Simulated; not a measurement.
# CH₈AlBSiZn: a spread of methods and bases

How do the results and run time of CH₈AlBSiZn respond when the settings are drawn wide?

Method: the settings change from run to run; program: unnamed code, Gaussian basis.

**1. The molecule**

The geometry comes from an earlier relaxation with PBE0-D4 in a triple-zeta def2 set; it is a stationary point, not always the lowest conformer.

SMILES `B[CH2][Zn][AlH][SiH3]`, 13 atoms, charge 0, spin multiplicity 1.

Atoms are counted from 1 here; the program's logs count them from 0.

Bond lengths: B1–C2 1.494 Å, B1–H6 1.203 Å, B1–H7 1.203 Å, C2–Zn3 2.032 Å, C2–H8 1.093 Å, C2–H9 1.093 Å, Zn3–Al4 2.502 Å, Al4–Si5 2.464 Å, Al4–H10 1.596 Å, Si5–H11 1.491 Å, Si5–H12 1.493 Å, Si5–H13 1.493 Å. Angles: C2–B1–H6 120.9°, C2–B1–H7 120.9°, H6–B1–H7 118.0°, B1–C2–Zn3 93.1°, B1–C2–H8 120.5°, B1–C2–H9 120.5°, Zn3–C2–H8 101.3°, Zn3–C2–H9 101.1°, H8–C2–H9 112.7°, C2–Zn3–Al4 174.1°, Zn3–Al4–Si5 123.8°, Zn3–Al4–H10 120.9°, Si5–Al4–H10 115.3°, Al4–Si5–H11 113.4°, Al4–Si5–H12 110.9°, Al4–Si5–H13 110.8°, H11–Si5–H12 107.2°, H11–Si5–H13 107.2° and more.

**2. LC-wPBE/aug-pcseg-2**

This run has a point charge of 1.00 e beside it.

The input, in.yaml:

```yaml
crystal:
  periodic: [false, false, false]
  atoms:
    - {symbol: B, position_ang: [-0.906134, -2.509612, 1.779936]}
    - {symbol: C, position_ang: [0.109702, -1.563795, 2.332835]}
    - {symbol: Zn, position_ang: [0.422583, -0.675967, 0.532394]}
    - {symbol: Al, position_ang: [0.952229, 0.589943, -1.559421]}
    - {symbol: Si, position_ang: [-0.050731, 2.765099, -2.136874]}
    - {symbol: H, position_ang: [-2.065633, -2.195879, 1.705545]}
    - {symbol: H, position_ang: [-0.573337, -3.561158, 1.298800]}
    - {symbol: H, position_ang: [1.116510, -1.911316, 2.578236]}
    - {symbol: H, position_ang: [-0.199780, -0.708320, 2.938848]}
    - {symbol: H, position_ang: [1.993341, 0.015305, -2.624462]}
    - {symbol: H, position_ang: [-0.991447, 3.278030, -1.100101]}
    - {symbol: H, position_ang: [1.004858, 3.803589, -2.327867]}
    - {symbol: H, position_ang: [-0.812151, 2.674093, -3.417860]}
basis:
  gaussian: {orbitals: aug-pcseg-2, point_charges: [{charge: 1.00, position_ang: [5.028, 0.510, -0.518]}]}
hamiltonian: {xc: {name: LC-wPBE}}
output: {forces: true}
```

Run with:

```sh
$ dft run in.yaml --threads 2 --pin off --events-out ev --progress --plain --max-ram 20480MiB --backend cuda --devices 0, --max-vram 18GiB
```

Output, shortened:

```text
Functional definition: LC-wPBE
  name "LC-wPBE"
  cite "Vydrov & Scuseria, J. Chem. Phys. 125, 234109 (2006) doi:10.1063/1.2409292"
  cite "Heyd & Scuseria, J. Chem. Phys. 120, 7274 (2004) doi:10.1063/1.1668634"
  cite "Ernzerhof & Perdew, J. Chem. Phys. 109, 3313 (1998) doi:10.1063/1.476928"
  cite "Perdew, Burke & Ernzerhof, Phys. Rev. Lett. 77, 3865 (1996) doi:10.1103/PhysRevLett.77.3865"
  parent pbe
[...]
2041 factors; their error is unknown
1070 factors; integrals over basis functions are off by at most 3.5e-5 eV
[...]
mean field -64727.50861601 eV, -2378.6920677572 hartree, gradient 5.8e-5 eV, S^2 0.000000; 0 other end points of the search recorded, 0 dependent functions left out
[...]
reference -64727.50861602 eV, -2378.6920677577 hartree; 38, 38 occupied and 419, 419 virtual orbitals, 2041 factors
Total energy: -64727.50861602 eV, -2378.6920677577 hartree
Atom 0 at    -0.906134    -2.509612     1.779936 Å, force    -0.145535    -0.128303    -0.055616 eV/Å
Atom 1 at     0.109702    -1.563795     2.332835 Å, force     0.271477     0.503447    -0.554474 eV/Å
Atom 2 at     0.422583    -0.675967     0.532394 Å, force    -0.078742    -0.228120     0.496791 eV/Å
Atom 3 at     0.952229     0.589943    -1.559421 Å, force    -0.370310     0.113274     0.039815 eV/Å
Atom 4 at    -0.050731     2.765099    -2.136874 Å, force    -0.217632     0.154777    -0.132829 eV/Å
Atom 5 at    -2.065633    -2.195879     1.705545 Å, force     0.115129    -0.010733     0.001580 eV/Å
Atom 6 at    -0.573337    -3.561158     1.298800 Å, force    -0.004231     0.083007     0.025180 eV/Å
Atom 7 at     1.116510    -1.911316     2.578236 Å, force    -0.079428    -0.056993     0.053302 eV/Å
Atom 8 at    -0.199780    -0.708320     2.938848 Å, force    -0.016151    -0.103915     0.019340 eV/Å
Atom 9 at     1.993341     0.015305    -2.624462 Å, force     0.343676     0.078399     0.085116 eV/Å
Atom 10 at    -0.991447     3.278030    -1.100101 Å, force     0.145637    -0.127950    -0.038984 eV/Å
Atom 11 at     1.004858     3.803589    -2.327867 Å, force     0.008355    -0.139859     0.045606 eV/Å
Atom 12 at    -0.812151     2.674093    -3.417860 Å, force     0.135063    -0.061588     0.134711 eV/Å
Dipole moment:    -0.352061     0.206576    -0.002668 e Å
```

Run time: 4.2 s. Hardware: 1 × H100 (card shared with other runs) with 2 threads of AMD EPYC 7R13, shared host; peak host memory 1.1 GiB.

Largest force 0.797 eV/Å, dipole 1.96 D.

**3. BLYP/def2-SVP**

Options: D3(BJ) with three-body dispersion.

Changes to in.yaml since step 2:

```diff
@@ -17,4 +17,4 @@
 basis:
-  gaussian: {orbitals: aug-pcseg-2, point_charges: [{charge: 1.00, position_ang: [5.028, 0.510, -0.518]}]}
-hamiltonian: {xc: {name: LC-wPBE}}
+  gaussian: {orbitals: def2-SVP}
+hamiltonian: {xc: {name: BLYP}, dispersion: d3bjatm}
 output: {forces: true}
```

Run with:

```sh
$ dft run in.yaml --threads 2 --pin off --events-out ev --progress --plain --max-ram 20480MiB --backend cpu
```

Output, shortened:

```text
Functional definition: BLYP
  name "BLYP"
  cite "Becke, Phys. Rev. A 38, 3098 (1988) doi:10.1103/PhysRevA.38.3098"
  cite "Lee, Yang & Parr, Phys. Rev. B 37, 785 (1988) doi:10.1103/PhysRevB.37.785"
[...]
1523 factors; their error is unknown
[...]
mean field -64724.74214256 eV, -2378.5904017330 hartree, gradient 2.0e-5 eV, S^2 0.000000; 0 other end points of the search recorded, 0 dependent functions left out
[...]
reference -64724.74261677 eV, -2378.5904191601 hartree; 38, 38 occupied and 97, 97 virtual orbitals, 1523 factors
Total energy: -64725.32832354 eV, -2378.6119434868 hartree
Atom 0 at    -0.906134    -2.509612     1.779936 Å, force    -0.096320    -0.106340     0.003226 eV/Å
Atom 1 at     0.109702    -1.563795     2.332835 Å, force    -0.018218    -0.004680    -0.045603 eV/Å
Atom 2 at     0.422583    -0.675967     0.532394 Å, force     0.043932     0.113938    -0.226326 eV/Å
Atom 3 at     0.952229     0.589943    -1.559421 Å, force    -0.024773    -0.042209     0.097883 eV/Å
Atom 4 at    -0.050731     2.765099    -2.136874 Å, force     0.051332    -0.151280     0.068656 eV/Å
Atom 5 at    -2.065633    -2.195879     1.705545 Å, force    -0.362294     0.089782    -0.017839 eV/Å
Atom 6 at    -0.573337    -3.561158     1.298800 Å, force     0.097432    -0.330950    -0.143223 eV/Å
Atom 7 at     1.116510    -1.911316     2.578236 Å, force     0.486892    -0.180909     0.128416 eV/Å
Atom 8 at    -0.199780    -0.708320     2.938848 Å, force    -0.158489     0.408240     0.304984 eV/Å
Atom 9 at     1.993341     0.015305    -2.624462 Å, force     0.082622    -0.049932    -0.078791 eV/Å
Atom 10 at    -0.991447     3.278030    -1.100101 Å, force    -0.156908     0.087097     0.171491 eV/Å
Atom 11 at     1.004858     3.803589    -2.327867 Å, force     0.183758     0.180826    -0.037757 eV/Å
Atom 12 at    -0.812151     2.674093    -3.417860 Å, force    -0.128966    -0.013583    -0.225116 eV/Å
Dipole moment:     0.301219     0.248671    -0.033195 e Å
```

Run time: 2.3 s. Hardware: 2 threads of AMD EPYC 7R13, shared host.

Largest force 0.535 eV/Å, dipole 1.88 D.

**4. wB97X-V/ANO-RCC-VTZP**

Set apart from the defaults: multiplicity 3, restricted open-shell orbitals, atoms shaken by 0.03 Å, the search for lower states set to full.

The input, in.yaml:

```yaml
crystal:
  periodic: [false, false, false]
  atoms:
    - {symbol: B, position_ang: [-0.857075, -2.562802, 1.743570]}
    - {symbol: C, position_ang: [0.136726, -1.541612, 2.327534]}
    - {symbol: Zn, position_ang: [0.391606, -0.659216, 0.443326]}
    - {symbol: Al, position_ang: [0.966275, 0.581245, -1.543245]}
    - {symbol: Si, position_ang: [-0.102204, 2.734764, -2.169488]}
    - {symbol: H, position_ang: [-2.064031, -2.181158, 1.732691]}
    - {symbol: H, position_ang: [-0.535536, -3.553021, 1.305192]}
    - {symbol: H, position_ang: [1.172846, -1.921521, 2.563343]}
    - {symbol: H, position_ang: [-0.213090, -0.744516, 2.910700]}
    - {symbol: H, position_ang: [2.027384, 0.003470, -2.616573]}
    - {symbol: H, position_ang: [-1.006027, 3.210861, -1.147392]}
    - {symbol: H, position_ang: [1.007104, 3.833351, -2.321674]}
    - {symbol: H, position_ang: [-0.810785, 2.677492, -3.344279]}
basis:
  gaussian: {orbitals: ANO-RCC-VTZP}
magnetization: {spin_polarized: false, initial_magnetization: 2}
hamiltonian: {xc: {name: wB97X-V}}
scf: {lower_state_search: full}
output: {forces: true}
```

Run with:

```sh
$ dft run in.yaml --threads 2 --pin off --events-out ev --progress --plain --max-ram 20480MiB --backend cuda --devices 0, --max-vram 18GiB
```

Output, shortened:

```text
Functional definition: wB97X-V
  name "wB97X-V"
  cite "Mardirossian & Head-Gordon, Phys. Chem. Chem. Phys. 16, 9904 (2014) doi:10.1039/C3CP54374A"
  cite "Becke, J. Chem. Phys. 107, 8554 (1997) doi:10.1063/1.475007"
  cite "Vydrov & Van Voorhis, J. Chem. Phys. 133, 244103 (2010) doi:10.1063/1.3521275"
[...]
      + integral(e_c_pw_opposite_spin*poly(b97_u_opposite, cos0, cos1)) + vv10(b, c)
2260 factors; their error is unknown
548 factors; integrals over basis functions are off by at most 1.1e-5 eV
[...]
mean field -65207.62294604 eV, -2396.3359439525 hartree, gradient 4.5e-5 eV, S^2 2.000000; 13 other end points of the search recorded, 0 dependent functions left out
[...]
reference -65207.62294445 eV, -2396.3359438944 hartree; 39, 37 occupied and 260, 262 virtual orbitals, 2260 factors
Total energy: -65207.62294445 eV, -2396.3359438944 hartree
Relativity: scalar
[...]
Atom 3 at     0.966275     0.581245    -1.543245 Å, force     0.490940     0.487053    -1.149504 eV/Å
Atom 4 at    -0.102204     2.734764    -2.169488 Å, force     2.315526     0.695123     2.089446 eV/Å
Atom 5 at    -2.064031    -2.181158     1.732691 Å, force     1.112900    -0.613986    -0.087104 eV/Å
Atom 6 at    -0.535536    -3.553021     1.305192 Å, force     0.513285    -1.621570    -0.709408 eV/Å
Atom 7 at     1.172846    -1.921521     2.563343 Å, force    -0.978907     0.662835    -0.094195 eV/Å
Atom 8 at    -0.213090    -0.744516     2.910700 Å, force    -0.346735     1.211977     0.924415 eV/Å
Atom 9 at     2.027384     0.003470    -2.616573 Å, force    -0.166913    -0.211703     0.471398 eV/Å
Atom 10 at    -1.006027     3.210861    -1.147392 Å, force    -0.511493     0.275825     0.599098 eV/Å
Atom 11 at     1.007104     3.833351    -2.321674 Å, force    -0.740251    -0.942367     0.080083 eV/Å
Atom 12 at    -0.810785     2.677492    -3.344279 Å, force    -1.232911    -0.264933    -2.291275 eV/Å
Dipole moment:     0.040022    -0.005730     0.308681 e Å
```

Wall time 41 s (1 × H100 (card shared with other runs) with 2 threads of AMD EPYC 7R13, shared host); peak host memory 1.4 GiB.

Largest force 3.320 eV/Å, dipole 1.50 D.

**5. B2PLYP/6-31G**

Options: unrestricted orbitals, a grid of angular degree 47.

The input, in.yaml:

```yaml
crystal:
  periodic: [false, false, false]
  atoms:
    - {symbol: B, position_ang: [-0.906134, -2.509612, 1.779936]}
    - {symbol: C, position_ang: [0.109702, -1.563795, 2.332835]}
    - {symbol: Zn, position_ang: [0.422583, -0.675967, 0.532394]}
    - {symbol: Al, position_ang: [0.952229, 0.589943, -1.559421]}
    - {symbol: Si, position_ang: [-0.050731, 2.765099, -2.136874]}
    - {symbol: H, position_ang: [-2.065633, -2.195879, 1.705545]}
    - {symbol: H, position_ang: [-0.573337, -3.561158, 1.298800]}
    - {symbol: H, position_ang: [1.116510, -1.911316, 2.578236]}
    - {symbol: H, position_ang: [-0.199780, -0.708320, 2.938848]}
    - {symbol: H, position_ang: [1.993341, 0.015305, -2.624462]}
    - {symbol: H, position_ang: [-0.991447, 3.278030, -1.100101]}
    - {symbol: H, position_ang: [1.004858, 3.803589, -2.327867]}
    - {symbol: H, position_ang: [-0.812151, 2.674093, -3.417860]}
basis:
  gaussian: {orbitals: 6-31G, final_grid: {core_spheres: 20, valence_spheres: 16, degree: 47}}
magnetization: {spin_polarized: true, initial_magnetization: 0}
hamiltonian: {xc: {name: B2PLYP}}
```

Run with:

```sh
$ dft run in.yaml --threads 2 --pin off --events-out ev --progress --plain --max-ram 20480MiB --backend cpu
```

Output, shortened:

```text
Functional definition: B2PLYP
  name "B2PLYP"
  cite "Grimme, J. Chem. Phys. 124, 034108 (2006) doi:10.1063/1.2148954"
  cite "Becke, Phys. Rev. A 38, 3098 (1988) doi:10.1103/PhysRevA.38.3098"
  cite "Lee, Yang & Parr, Phys. Rev. B 37, 785 (1988) doi:10.1103/PhysRevB.37.785"
[...]
1074 factors; integrals over basis functions are off by at most 2.4e-4 eV
[...]
mean field -64700.93886474 eV, -2377.7156474076 hartree, gradient 3.1e-6 eV, S^2 0.000000; 0 other end points of the search recorded, 0 dependent functions left out
17 core orbitals not correlated, not the lowest: weight in the atoms' cores, before any rotation towards them, 1.000 or more for the frozen orbitals, at most 0.000 for the correlated occupied ones
reference -64700.93908264 eV, -2377.7156554155 hartree; 21, 21 occupied and 51, 51 virtual orbitals, 1074 factors
second order -17.07820401 eV of doubles, -0.00000000 eV of singles
Total energy: -64705.55019773 eV, -2377.8851107692 hartree
```

It took 6 s on 2 threads of AMD EPYC 7R13, shared host; peak memory 0.44 GiB.

⟨S²⟩ 0.000.

(Continued in part 2 of 2.)
